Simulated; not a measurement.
# C₂H₆BF: one molecule under many settings, part 2 of 2

Gaussian basis; the settings change from run to run. The steps go on from the part before.

## Step 7: PBE/cc-pVTZ-DK

Contents of in.yaml:

```yaml
crystal:
  periodic: [false, false, false]
  atoms:
    - {symbol: C, position_ang: [-0.809486, 0.997031, -0.526944]}
    - {symbol: B, position_ang: [-0.100150, -0.388255, -0.387129]}
    - {symbol: C, position_ang: [0.889165, -0.777457, 0.758254]}
    - {symbol: F, position_ang: [-0.358484, -1.312326, -1.318910]}
    - {symbol: H, position_ang: [-0.212489, 1.819631, -0.126924]}
    - {symbol: H, position_ang: [-1.728115, 0.967020, 0.074406]}
    - {symbol: H, position_ang: [-1.106638, 1.223727, -1.552621]}
    - {symbol: H, position_ang: [1.900229, -0.487198, 0.442067]}
    - {symbol: H, position_ang: [0.914432, -1.851820, 0.951192]}
    - {symbol: H, position_ang: [0.694536, -0.241353, 1.689510]}
basis:
  gaussian: {orbitals: cc-pVTZ-DK}
hamiltonian: {xc: {name: PBE}}
output: {forces: true}
```

Command:

```console
$ dft run in.yaml --threads 4 --pin off --events-out ev --progress --plain --max-ram 10444MiB
```

Output, cut to the lines that bear on the results:

```text
Functional definition: PBE
  name "PBE"
  cite "Perdew, Burke & Ernzerhof, Phys. Rev. Lett. 77, 3865 (1996) doi:10.1103/PhysRevLett.77.3865"
  parent pbe
[...]
1049 factors; their error is unknown
[...]
mean field -5565.74120854 eV, -204.5372168188 hartree, gradient 3.9e-5 eV, S^2 0.000000; 0 other end points of the search recorded, 0 dependent functions left out
[...]
reference -5565.74124626 eV, -204.5372182050 hartree; 16, 16 occupied and 188, 188 virtual orbitals, 1049 factors
Total energy: -5565.74124626 eV, -204.5372182050 hartree
Relativity: scalar
Atom 0 at    -0.809486     0.997031    -0.526944 Å, force     0.059274    -0.054343    -0.008532 eV/Å
Atom 1 at    -0.100150    -0.388255    -0.387129 Å, force     0.060980     0.218737     0.220527 eV/Å
Atom 2 at     0.889165    -0.777457     0.758254 Å, force    -0.072159     0.013595    -0.033894 eV/Å
Atom 3 at    -0.358484    -1.312326    -1.318910 Å, force    -0.100764    -0.358562    -0.361732 eV/Å
Atom 4 at    -0.212489     1.819631    -0.126924 Å, force     0.098574     0.170036     0.080190 eV/Å
Atom 5 at    -1.728115     0.967020     0.074406 Å, force    -0.178265     0.014582     0.110238 eV/Å
Atom 6 at    -1.106638     1.223727    -1.552621 Å, force    -0.070462     0.055582    -0.195684 eV/Å
Atom 7 at     1.900229    -0.487198     0.442067 Å, force     0.199948     0.049190    -0.041498 eV/Å
Atom 8 at     0.914432    -1.851820     0.951192 Å, force     0.021539    -0.209415     0.044526 eV/Å
Atom 9 at     0.694536    -0.241353     1.689510 Å, force    -0.018664     0.100598     0.185860 eV/Å
Dipole moment:     0.051159     0.180393     0.182420 e Å
```

Wall time 1.3 s (4 threads of Arm Neoverse V2, shared host).

Largest force 0.519 eV/Å, dipole 1.26 D.

## Step 8: BHLYP/cc-pVTZ

Set apart from the defaults: charge +1, multiplicity 2, high accuracy.

in.yaml, as its differences from that of step 7:

```diff
@@ -14,4 +14,7 @@
 basis:
-  gaussian: {orbitals: cc-pVTZ-DK}
-hamiltonian: {xc: {name: PBE}}
+  gaussian: {orbitals: cc-pVTZ}
+total_charge: 1
+magnetization: {spin_polarized: true, initial_magnetization: 1}
+hamiltonian: {xc: {name: BHLYP}}
+accuracy: high
 output: {forces: true}
```

Same command.

Output, cut to the lines that bear on the results:

```text
Functional definition: BHLYP
  name "BHLYP"
  cite "Becke, J. Chem. Phys. 98, 1372 (1993) doi:10.1063/1.464304"
  cite "Becke, Phys. Rev. A 38, 3098 (1988) doi:10.1103/PhysRevA.38.3098"
  cite "Lee, Yang & Parr, Phys. Rev. B 37, 785 (1988) doi:10.1103/PhysRevB.37.785"
[...]
3681 factors; integrals over basis functions are off by at most 3.2e-9 eV
[...]
mean field -5555.44232709 eV, -204.1587399065 hartree, gradient 7.2e-8 eV, S^2 0.758615; 0 other end points of the search recorded, 0 dependent functions left out
[...]
reference -5555.44235399 eV, -204.1587408950 hartree; 16, 15 occupied and 188, 189 virtual orbitals, 3681 factors
Total energy: -5555.44235399 eV, -204.1587408950 hartree
Atom 0 at    -0.809486     0.997031    -0.526944 Å, force    -1.071135     3.426028     0.924226 eV/Å
Atom 1 at    -0.100150    -0.388255    -0.387129 Å, force    -1.263052    -4.531692    -4.567452 eV/Å
Atom 2 at     0.889165    -0.777457     0.758254 Å, force     2.161833     0.426015     2.977548 eV/Å
Atom 3 at    -0.358484    -1.312326    -1.318910 Å, force     0.643561     2.308283     2.325625 eV/Å
Atom 4 at    -0.212489     1.819631    -0.126924 Å, force     0.039603    -0.461491    -0.065784 eV/Å
Atom 5 at    -1.728115     0.967020     0.074406 Å, force     0.361792    -0.575482     0.115798 eV/Å
Atom 6 at    -1.106638     1.223727    -1.552621 Å, force     0.556628    -0.837356    -0.171795 eV/Å
Atom 7 at     1.900229    -0.487198     0.442067 Å, force    -0.457929     0.253483    -0.477926 eV/Å
Atom 8 at     0.914432    -1.851820     0.951192 Å, force    -0.793066     0.034735    -0.632135 eV/Å
Atom 9 at     0.694536    -0.241353     1.689510 Å, force    -0.178235    -0.042523    -0.428102 eV/Å
Dipole moment:     0.123655     0.437209     0.442087 e Å
```

It took 15 s on 4 threads of Arm Neoverse V2, shared host; peak memory 1.3 GiB.

Largest force 6.557 eV/Å, ⟨S²⟩ 0.759.

## Step 9: B3LYP/cc-pVTZ

Set apart from the defaults: finite nuclei, D4 dispersion, high accuracy.

in.yaml, as its differences from that of step 8:

```diff
@@ -14,7 +14,4 @@
 basis:
-  gaussian: {orbitals: cc-pVTZ}
-total_charge: 1
-magnetization: {spin_polarized: true, initial_magnetization: 1}
-hamiltonian: {xc: {name: BHLYP}}
+  gaussian: {orbitals: cc-pVTZ, nuclear_model: gaussian}
+hamiltonian: {xc: {name: B3LYP}, dispersion: d4}
 accuracy: high
-output: {forces: true}
```

Launched as before.

Output, cut to the lines that bear on the results:

```text
Functional definition: B3LYP
  name "B3LYP"
  cite "Stephens, Devlin, Chabalowski & Frisch, J. Phys. Chem. 98, 11623 (1994) doi:10.1021/j100096a001"
  cite "Becke, Phys. Rev. A 38, 3098 (1988) doi:10.1103/PhysRevA.38.3098"
  cite "Lee, Yang & Parr, Phys. Rev. B 37, 785 (1988) doi:10.1103/PhysRevB.37.785"
  cite "Vosko, Wilk & Nusair, Can. J. Phys. 58, 1200 (1980) doi:10.1139/p80-159"
[...]
3681 factors; integrals over basis functions are off by at most 3.2e-9 eV
[...]
mean field -5569.73240485 eV, -204.6838905779 hartree, gradient 2.1e-8 eV, S^2 0.000000; 0 other end points of the search recorded, 0 dependent functions left out
reference -5569.73244555 eV, -204.6838920736 hartree; 16, 16 occupied and 188, 188 virtual orbitals, 3681 factors
Total energy: -5569.94516754 eV, -204.6917094625 hartree
```

It took 7.5 s on 4 threads of Arm Neoverse V2, shared host; peak memory 1.1 GiB.

## Step 10: PBE/def2-mTZVP

This run has unrestricted orbitals, atoms shaken by 0.08 Å, D3(BJ) dispersion, high accuracy, the search for lower states set to light.

Contents of in.yaml:

```yaml
crystal:
  periodic: [false, false, false]
  atoms:
    - {symbol: C, position_ang: [-0.869293, 0.949766, -0.624783]}
    - {symbol: B, position_ang: [-0.072240, -0.518142, -0.507013]}
    - {symbol: C, position_ang: [0.955761, -0.699515, 0.860027]}
    - {symbol: F, position_ang: [-0.256975, -1.345470, -1.269331]}
    - {symbol: H, position_ang: [-0.142420, 1.886666, -0.095064]}
    - {symbol: H, position_ang: [-1.757347, 0.863589, 0.068747]}
    - {symbol: H, position_ang: [-1.156030, 1.225233, -1.468953]}
    - {symbol: H, position_ang: [1.807924, -0.303657, 0.548725]}
    - {symbol: H, position_ang: [0.851210, -1.985858, 1.005068]}
    - {symbol: H, position_ang: [0.701625, -0.159327, 1.788051]}
basis:
  gaussian: {orbitals: def2-mTZVP}
magnetization: {spin_polarized: true, initial_magnetization: 0}
hamiltonian: {xc: {name: PBE}, dispersion: d3bj}
accuracy: high
scf: {lower_state_search: light}
output: {forces: true}
```

Launched as before.

Output, cut to the lines that bear on the results:

```text
Functional definition: PBE
  name "PBE"
  cite "Perdew, Burke & Ernzerhof, Phys. Rev. Lett. 77, 3865 (1996) doi:10.1103/PhysRevLett.77.3865"
  parent pbe
[...]
2028 factors; integrals over basis functions are off by at most 3.9e-9 eV
[...]
mean field -5558.65128537 eV, -204.2766669481 hartree, gradient 3.0e-8 eV, S^2 0.000000; 0 other end points of the search recorded, 0 dependent functions left out
[...]
reference -5558.65128956 eV, -204.2766671023 hartree; 16, 16 occupied and 78, 78 virtual orbitals, 2028 factors
Total energy: -5558.79606319 eV, -204.2819874349 hartree
Atom 0 at    -0.869293     0.949766    -0.624783 Å, force     4.651978    -1.429942     9.676358 eV/Å
Atom 1 at    -0.072240    -0.518142    -0.507013 Å, force     2.176692    12.844180    11.775694 eV/Å
Atom 2 at     0.955761    -0.699515     0.860027 Å, force    -6.100807    -4.843197    -0.288465 eV/Å
Atom 3 at    -0.256975    -1.345470    -1.269331 Å, force    -2.067221   -11.015925    -9.849872 eV/Å
Atom 4 at    -0.142420     1.886666    -0.095064 Å, force    -2.009547    -2.554146    -1.475137 eV/Å
Atom 5 at    -1.757347     0.863589     0.068747 Å, force     0.579574     0.180453    -0.406487 eV/Å
Atom 6 at    -1.156030     1.225233    -1.468953 Å, force    -2.649414     2.597444    -7.863962 eV/Å
Atom 7 at     1.807924    -0.303657     0.548725 Å, force     4.734366     1.014662    -1.350631 eV/Å
Atom 8 at     0.851210    -1.985858     1.005068 Å, force     1.141089     3.519196     0.024976 eV/Å
Atom 9 at     0.701625    -0.159327     1.788051 Å, force    -0.456711    -0.312724    -0.242473 eV/Å
Dipole moment:    -0.035805     0.014049    -0.067282 e Å
```

Run time: 3.1 s. Hardware: 4 threads of Arm Neoverse V2, shared host; peak memory 0.3 GiB.

Largest force 17.561 eV/Å, dipole 0.37 D, ⟨S²⟩ 0.000.

## Step 11: The runs in one table

```
               level  charge  multiplicity  geometry  functions  energy (eV)   time
        PBE0/pcseg-2       0             1    shaken        204    -5559.985    2 s
   r2SCAN/def2-mTZVP       0             1   relaxed         94    -5566.082  1.4 s
wB97X-V/x2c-TZVPPall       0             3   relaxed        208    -5564.657   77 s
      B97M-V/cc-pVDZ       0             1   relaxed         86    -5566.788   15 s
      PBE0/6-31++G**       0             1    shaken        112    -5560.767  1.5 s
      PBE/cc-pVTZ-DK       0             1   relaxed        204    -5565.741  1.3 s
       BHLYP/cc-pVTZ       1             2   relaxed        204    -5555.442   15 s
       B3LYP/cc-pVTZ       0             1   relaxed        204    -5569.945  7.5 s
      PBE/def2-mTZVP       0             1    shaken         94    -5558.796  3.1 s
```

## Step 12: Outcome

What follows sums up all 2 parts.

| quantity | value |
| --- | --- |
| runs | 9 |
| quickest | PBE/cc-pVTZ-DK, 1.3 s |
| slowest | wB97X-V/x2c-TZVPPall, 77 s |
| spread of total energies, same state and geometry | 4.2 eV |
| dipole, same state and geometry | 1.26 to 1.37 D |

**Reading.** Run time spans a factor of 59, from PBE/cc-pVTZ-DK to wB97X-V/x2c-TZVPPall. The jobs differ in tasks and options as well as level. Total energies at one charge and spin differ by 4 eV between levels, so only differences within one level mean anything. At the PBE0-D4/def2-TZVP geometry and in the same state, runs without warnings or point charges leave forces up to 0.59 eV/Å (B97M-V/cc-pVDZ), against 17.6 eV/Å where the atoms were moved. At that geometry and state the dipole changes by 9 % between the lowest and highest value.
